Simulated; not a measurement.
# ZrHCl (triplet): wB97M-V, B2PLYP over vertical spin and charge gaps, def2-QZVPP

How well do these functionals follow the top wave-function level for ZrHCl (triplet) over vertical spin and charge gaps?

Computed with an electronic-structure code, Gaussian basis. Level: def2-QZVPP, all electrons in the functionals, frozen cores in the correlation of double hybrids and RPA.

To be run: wB97M-V, B2PLYP, at charge 0, triplet; charge 0, singlet; charge 0, quintet; charge 1, doublet; charge 1, quartet.

2 further runs of the same task are left out: 2 set aside as unsound or not needed.

## (1) What is computed

The geometry is a PBE0/def2-TZVP stationary point (not a proven minimum). No spin-orbit coupling is included. Elements past krypton take def2 core potentials.

3 atoms, charge 0, spin multiplicity 3.

Atoms are counted from 1 here; the program's logs count them from 0.

Bond lengths: Zr1–Cl2 2.379 Å, Zr1–H3 1.933 Å. Angles: Cl2–Zr1–H3 180.0°.

Coordinates:

```xyz
3
charge 0, multiplicity 3
Zr    0.0000    0.0000    0.1487
Cl    0.0000    0.0000   -2.2304
H     0.0000    0.0000    2.0816
```

No dispersion term is added; wB97M-V holds VV10 nonlocal correlation.

The geometry shown and the zero of energy belong to the point charge 0, triplet. The yardstick, UCCSD(T), and other wave-function levels (R restricted, U unrestricted, valence and pair active spaces) come from earlier runs.

## (2) wB97M-V, charge 0, triplet

Contents of in.yaml:

```yaml
crystal:
  periodic: [false, false, false]
  atoms:
    - {symbol: Zr, position_ang: [0.000000, 0.000000, 0.148733]}
    - {symbol: Cl, position_ang: [0.000000, 0.000000, -2.230367]}
    - {symbol: H, position_ang: [0.000000, 0.000000, 2.081633]}
basis:
  gaussian: {orbitals: "def2-QZVPP.json"}
magnetization: {spin_polarized: true, initial_magnetization: 2}
hamiltonian: {xc: {name: wB97M-V}}
output: {orbitals: {seedname: orbitals}}
```

The run is started by

```sh
dft run in.yaml --threads 2 --pin off --events-out ev --progress --plain --max-ram 24576MiB --backend cuda --devices 0, --max-vram 18GiB
```

The log of the run:

```text
Functional definition: wB97M-V
  name "wB97M-V"
  cite "Mardirossian & Head-Gordon, J. Chem. Phys. 144, 214110 (2016) doi:10.1063/1.4952647"
  cite "Becke, J. Chem. Phys. 107, 8554 (1997) doi:10.1063/1.475007"
  cite "Vydrov & Van Voorhis, J. Chem. Phys. 133, 244103 (2010) doi:10.1063/1.3521275"
  # Of w^i u^j: cxij and so on, Table III.
  parameter omega = 0.3/bohr
  parameter cx = 0.15
  parameter cx01 = 1.007
  parameter cx10 = 0.259
  parameter css00 = 0.443
  parameter css04 = -1.437
  parameter css10 = -4.535
  parameter css20 = -3.390
  parameter css43 = 4.278
  parameter cos00 = 1.000
  parameter cos10 = 1.358
  parameter cos20 = 2.924
  parameter cos21 = -8.812
  parameter cos60 = -1.390
  parameter cos61 = 9.142
  parameter b = 6.0
  parameter c = 0.01
  gx(w, u) = 1 - cx + cx01*u + cx10*w
  gss(w, u) = css00 + css04*u^4 + css10*w + css20*w^2 + css43*w^4*u^3
  gos(w, u) = cos00 + cos10*w + (cos20 + cos21*u)*w^2 + (cos60 + cos61*u)*w^6
  exchange = spin_sum(e_x_unif_sr(omega)*gx(b97_w, b97_u_x)) + cx*exact_x_sr(omega) + exact_x_lr(omega)
  correlation = spin_sum(e_c_pw_mod_same_spin*gss(b97_w, b97_u_same))
      + integral(e_c_pw_mod_opposite_spin*gos(b97_w_opposite, b97_u_opposite)) + vv10(b, c)
806 factors; their error is unknown
175 factors; integrals over basis functions are off by at most 5.2e-5 eV
mean field evaluation 1: about -13813.7300 eV, gradient 1.4e1 eV
mean field evaluation 2: about -13814.6283 eV, gradient 1.1e1 eV
mean field evaluation 4: about -13815.1884 eV, gradient 7.7e-1 eV
mean field evaluation 8: about -13815.2780 eV, gradient 4.9e-1 eV
mean field evaluation 16: about -13816.0977 eV, gradient 4.2e0 eV
mean field evaluation 32: about -13815.4088 eV, gradient 3.6e-2 eV
mean field -13816.19045669 eV, -507.7356343332 hartree, gradient 1.5e-5 eV, S^2 2.002036; 5 other end points of the search recorded, 0 dependent functions left out
reference -13816.19050749 eV, -507.7356362000 hartree; 16, 14 occupied and 165, 167 virtual orbitals, 806 factors
Total energy: -13816.19050749 eV, -507.7356362000 hartree
```

Wall time 21 s (1 × H100 (card shared with other runs) with 2 threads of AMD EPYC 7R13, shared host); peak host memory 1 GiB.

From the report: ⟨S²⟩ of the determinant 2.002 (pure triplet: 2.00).

## (3) wB97M-V, charge 0, singlet

in.yaml, as its differences from that of step 2:

```diff
@@ -8,3 +8,3 @@
   gaussian: {orbitals: "def2-QZVPP.json"}
-magnetization: {spin_polarized: true, initial_magnetization: 2}
+magnetization: {spin_polarized: true, initial_magnetization: 0}
 hamiltonian: {xc: {name: wB97M-V}}
```

The command is unchanged.

The log of the run:

```text
Functional definition: wB97M-V
  name "wB97M-V"
  cite "Mardirossian & Head-Gordon, J. Chem. Phys. 144, 214110 (2016) doi:10.1063/1.4952647"
  cite "Becke, J. Chem. Phys. 107, 8554 (1997) doi:10.1063/1.475007"
  cite "Vydrov & Van Voorhis, J. Chem. Phys. 133, 244103 (2010) doi:10.1063/1.3521275"
  # Of w^i u^j: cxij and so on, Table III.
  parameter omega = 0.3/bohr
  parameter cx = 0.15
  parameter cx01 = 1.007
  parameter cx10 = 0.259
  parameter css00 = 0.443
  parameter css04 = -1.437
  parameter css10 = -4.535
  parameter css20 = -3.390
  parameter css43 = 4.278
  parameter cos00 = 1.000
  parameter cos10 = 1.358
  parameter cos20 = 2.924
  parameter cos21 = -8.812
  parameter cos60 = -1.390
  parameter cos61 = 9.142
  parameter b = 6.0
  parameter c = 0.01
  gx(w, u) = 1 - cx + cx01*u + cx10*w
  gss(w, u) = css00 + css04*u^4 + css10*w + css20*w^2 + css43*w^4*u^3
  gos(w, u) = cos00 + cos10*w + (cos20 + cos21*u)*w^2 + (cos60 + cos61*u)*w^6
  exchange = spin_sum(e_x_unif_sr(omega)*gx(b97_w, b97_u_x)) + cx*exact_x_sr(omega) + exact_x_lr(omega)
  correlation = spin_sum(e_c_pw_mod_same_spin*gss(b97_w, b97_u_same))
      + integral(e_c_pw_mod_opposite_spin*gos(b97_w_opposite, b97_u_opposite)) + vv10(b, c)
806 factors; their error is unknown
175 factors; integrals over basis functions are off by at most 5.2e-5 eV
mean field evaluation 1: about -13813.9526 eV, gradient 1.5e1 eV
mean field evaluation 2: about -13814.6547 eV, gradient 1.5e1 eV
mean field evaluation 4: about -13815.7199 eV, gradient 5.9e-1 eV
mean field evaluation 8: about -13815.7412 eV, gradient 1.0e-1 eV
mean field evaluation 16: about -13815.7412 eV, gradient 2.7e-4 eV
mean field evaluation 32: about -13816.0833 eV, gradient 1.3e0 eV
mean field -13816.09851972 eV, -507.7322557117 hartree, gradient 1.8e-5 eV, S^2 0.887981; 7 other end points of the search recorded, 0 dependent functions left out
reference -13816.09857138 eV, -507.7322576103 hartree; 15, 15 occupied and 166, 166 virtual orbitals, 806 factors
Total energy: -13816.09857138 eV, -507.7322576103 hartree
```

It took 24 s on 1 × H100 (card shared with other runs) with 2 threads of AMD EPYC 7R13, shared host; peak host memory 1 GiB.

From the report: ⟨S²⟩ of the determinant 0.888 (pure singlet: 0.00). The determinant is far from a pure spin state, so its energy mixes those of several spin states (harmless only where they are near-degenerate, as at dissociation).

From charge 0, triplet: +2.1 kcal/mol.

## (4) wB97M-V, charge 0, quintet

in.yaml, as its differences from that of step 3:

```diff
@@ -8,3 +8,3 @@
   gaussian: {orbitals: "def2-QZVPP.json"}
-magnetization: {spin_polarized: true, initial_magnetization: 0}
+magnetization: {spin_polarized: true, initial_magnetization: 4}
 hamiltonian: {xc: {name: wB97M-V}}
```

The command is unchanged.

The log of the run:

```text
Functional definition: wB97M-V
  name "wB97M-V"
  cite "Mardirossian & Head-Gordon, J. Chem. Phys. 144, 214110 (2016) doi:10.1063/1.4952647"
  cite "Becke, J. Chem. Phys. 107, 8554 (1997) doi:10.1063/1.475007"
  cite "Vydrov & Van Voorhis, J. Chem. Phys. 133, 244103 (2010) doi:10.1063/1.3521275"
  # Of w^i u^j: cxij and so on, Table III.
  parameter omega = 0.3/bohr
  parameter cx = 0.15
  parameter cx01 = 1.007
  parameter cx10 = 0.259
  parameter css00 = 0.443
  parameter css04 = -1.437
  parameter css10 = -4.535
  parameter css20 = -3.390
  parameter css43 = 4.278
  parameter cos00 = 1.000
  parameter cos10 = 1.358
  parameter cos20 = 2.924
  parameter cos21 = -8.812
  parameter cos60 = -1.390
  parameter cos61 = 9.142
  parameter b = 6.0
  parameter c = 0.01
  gx(w, u) = 1 - cx + cx01*u + cx10*w
  gss(w, u) = css00 + css04*u^4 + css10*w + css20*w^2 + css43*w^4*u^3
  gos(w, u) = cos00 + cos10*w + (cos20 + cos21*u)*w^2 + (cos60 + cos61*u)*w^6
  exchange = spin_sum(e_x_unif_sr(omega)*gx(b97_w, b97_u_x)) + cx*exact_x_sr(omega) + exact_x_lr(omega)
  correlation = spin_sum(e_c_pw_mod_same_spin*gss(b97_w, b97_u_same))
      + integral(e_c_pw_mod_opposite_spin*gos(b97_w_opposite, b97_u_opposite)) + vv10(b, c)
806 factors; their error is unknown
175 factors; integrals over basis functions are off by at most 5.2e-5 eV
mean field evaluation 1: about -13811.1687 eV, gradient 1.1e1 eV
mean field evaluation 2: about -13811.9056 eV, gradient 5.3e0 eV
mean field evaluation 4: about -13812.3327 eV, gradient 1.5e0 eV
mean field evaluation 8: about -13812.5187 eV, gradient 2.7e-1 eV
mean field evaluation 16: about -13812.5340 eV, gradient 1.8e-3 eV
mean field evaluation 32: about -13812.7903 eV, gradient 4.1e-4 eV
mean field evaluation 64: about -13812.7230 eV, gradient 1.5e0 eV
mean field -13812.79027737 eV, -507.6106800477 hartree, gradient 6.6e-6 eV, S^2 6.002074; 7 other end points of the search recorded, 0 dependent functions left out
reference -13812.79033100 eV, -507.6106820187 hartree; 17, 13 occupied and 164, 168 virtual orbitals, 806 factors
Total energy: -13812.79033100 eV, -507.6106820187 hartree
```

Run time: 20 s. Hardware: 1 × H100 (card shared with other runs) with 2 threads of AMD EPYC 7R13, shared host; peak host memory 1 GiB.

From the report: ⟨S²⟩ of the determinant 6.002 (pure quintet: 6.00).

From charge 0, triplet: +78.4 kcal/mol.

## (5) wB97M-V, charge 1, doublet

in.yaml, as its differences from that of step 4:

```diff
@@ -8,3 +8,4 @@
   gaussian: {orbitals: "def2-QZVPP.json"}
-magnetization: {spin_polarized: true, initial_magnetization: 4}
+total_charge: 1
+magnetization: {spin_polarized: true, initial_magnetization: 1}
 hamiltonian: {xc: {name: wB97M-V}}
```

Launched as before.

The log of the run:

```text
Functional definition: wB97M-V
  name "wB97M-V"
  cite "Mardirossian & Head-Gordon, J. Chem. Phys. 144, 214110 (2016) doi:10.1063/1.4952647"
  cite "Becke, J. Chem. Phys. 107, 8554 (1997) doi:10.1063/1.475007"
  cite "Vydrov & Van Voorhis, J. Chem. Phys. 133, 244103 (2010) doi:10.1063/1.3521275"
  # Of w^i u^j: cxij and so on, Table III.
  parameter omega = 0.3/bohr
  parameter cx = 0.15
  parameter cx01 = 1.007
  parameter cx10 = 0.259
  parameter css00 = 0.443
  parameter css04 = -1.437
  parameter css10 = -4.535
  parameter css20 = -3.390
  parameter css43 = 4.278
  parameter cos00 = 1.000
  parameter cos10 = 1.358
  parameter cos20 = 2.924
  parameter cos21 = -8.812
  parameter cos60 = -1.390
  parameter cos61 = 9.142
  parameter b = 6.0
  parameter c = 0.01
  gx(w, u) = 1 - cx + cx01*u + cx10*w
  gss(w, u) = css00 + css04*u^4 + css10*w + css20*w^2 + css43*w^4*u^3
  gos(w, u) = cos00 + cos10*w + (cos20 + cos21*u)*w^2 + (cos60 + cos61*u)*w^6
  exchange = spin_sum(e_x_unif_sr(omega)*gx(b97_w, b97_u_x)) + cx*exact_x_sr(omega) + exact_x_lr(omega)
  correlation = spin_sum(e_c_pw_mod_same_spin*gss(b97_w, b97_u_same))
      + integral(e_c_pw_mod_opposite_spin*gos(b97_w_opposite, b97_u_opposite)) + vv10(b, c)
806 factors; their error is unknown
175 factors; integrals over basis functions are off by at most 5.2e-5 eV
mean field evaluation 1: about -13802.2618 eV, gradient 3.0e1 eV
mean field evaluation 2: about -13792.4855 eV, gradient 5.7e1 eV
mean field evaluation 4: about -13807.7365 eV, gradient 1.6e0 eV
mean field evaluation 8: about -13807.7831 eV, gradient 1.9e-1 eV
mean field evaluation 16: about -13807.7989 eV, gradient 1.4e-2 eV
mean field evaluation 32: about -13808.1314 eV, gradient 3.7e0 eV
mean field -13808.62372835 eV, -507.4575621955 hartree, gradient 1.6e-5 eV, S^2 0.752672; 3 other end points of the search recorded, 0 dependent functions left out
reference -13808.62377329 eV, -507.4575638470 hartree; 15, 14 occupied and 166, 167 virtual orbitals, 806 factors
Total energy: -13808.62377329 eV, -507.4575638470 hartree
```

Run time: 7.5 s. Hardware: 1 × H100 (card shared with other runs) with 2 threads of AMD EPYC 7R13, shared host; peak host memory 1 GiB.

From the report: ⟨S²⟩ of the determinant 0.753 (pure doublet: 0.75).

From charge 0, triplet: +174.5 kcal/mol.

## (6) wB97M-V, charge 1, quartet

in.yaml, as its differences from that of step 5:

```diff
@@ -9,3 +9,3 @@
 total_charge: 1
-magnetization: {spin_polarized: true, initial_magnetization: 1}
+magnetization: {spin_polarized: true, initial_magnetization: 3}
 hamiltonian: {xc: {name: wB97M-V}}
```

Launched as before.

The log of the run:

```text
Functional definition: wB97M-V
  name "wB97M-V"
  cite "Mardirossian & Head-Gordon, J. Chem. Phys. 144, 214110 (2016) doi:10.1063/1.4952647"
  cite "Becke, J. Chem. Phys. 107, 8554 (1997) doi:10.1063/1.475007"
  cite "Vydrov & Van Voorhis, J. Chem. Phys. 133, 244103 (2010) doi:10.1063/1.3521275"
  # Of w^i u^j: cxij and so on, Table III.
  parameter omega = 0.3/bohr
  parameter cx = 0.15
  parameter cx01 = 1.007
  parameter cx10 = 0.259
  parameter css00 = 0.443
  parameter css04 = -1.437
  parameter css10 = -4.535
  parameter css20 = -3.390
  parameter css43 = 4.278
  parameter cos00 = 1.000
  parameter cos10 = 1.358
  parameter cos20 = 2.924
  parameter cos21 = -8.812
  parameter cos60 = -1.390
  parameter cos61 = 9.142
  parameter b = 6.0
  parameter c = 0.01
  gx(w, u) = 1 - cx + cx01*u + cx10*w
  gss(w, u) = css00 + css04*u^4 + css10*w + css20*w^2 + css43*w^4*u^3
  gos(w, u) = cos00 + cos10*w + (cos20 + cos21*u)*w^2 + (cos60 + cos61*u)*w^6
  exchange = spin_sum(e_x_unif_sr(omega)*gx(b97_w, b97_u_x)) + cx*exact_x_sr(omega) + exact_x_lr(omega)
  correlation = spin_sum(e_c_pw_mod_same_spin*gss(b97_w, b97_u_same))
      + integral(e_c_pw_mod_opposite_spin*gos(b97_w_opposite, b97_u_opposite)) + vv10(b, c)
806 factors; their error is unknown
175 factors; integrals over basis functions are off by at most 5.2e-5 eV
mean field evaluation 1: about -13800.2449 eV, gradient 3.0e1 eV
mean field evaluation 2: about -13792.5658 eV, gradient 5.0e1 eV
mean field evaluation 4: about -13805.6297 eV, gradient 1.8e0 eV
mean field evaluation 8: about -13805.7778 eV, gradient 6.1e-1 eV
mean field evaluation 16: about -13806.1001 eV, gradient 2.0e-1 eV
mean field evaluation 32: about -13806.1859 eV, gradient 1.7e-1 eV
mean field evaluation 64: about -13806.1288 eV, gradient 3.4e-3 eV
mean field evaluation 96: about -13806.1885 eV, gradient 5.0e-6 eV
mean field -13806.18854638 eV, -507.3680709088 hartree, gradient 5.0e-6 eV, S^2 3.754789; 4 other end points of the search recorded, 0 dependent functions left out
reference -13806.18859681 eV, -507.3680727621 hartree; 16, 13 occupied and 165, 168 virtual orbitals, 806 factors
Total energy: -13806.18859681 eV, -507.3680727621 hartree
```

Run time: 25 s. Hardware: 1 × H100 (card shared with other runs) with 2 threads of AMD EPYC 7R13, shared host; peak host memory 1 GiB.

From the report: ⟨S²⟩ of the determinant 3.755 (pure quartet: 3.75).

From charge 0, triplet: +230.6 kcal/mol.

(Continued in part 2 of 2.)
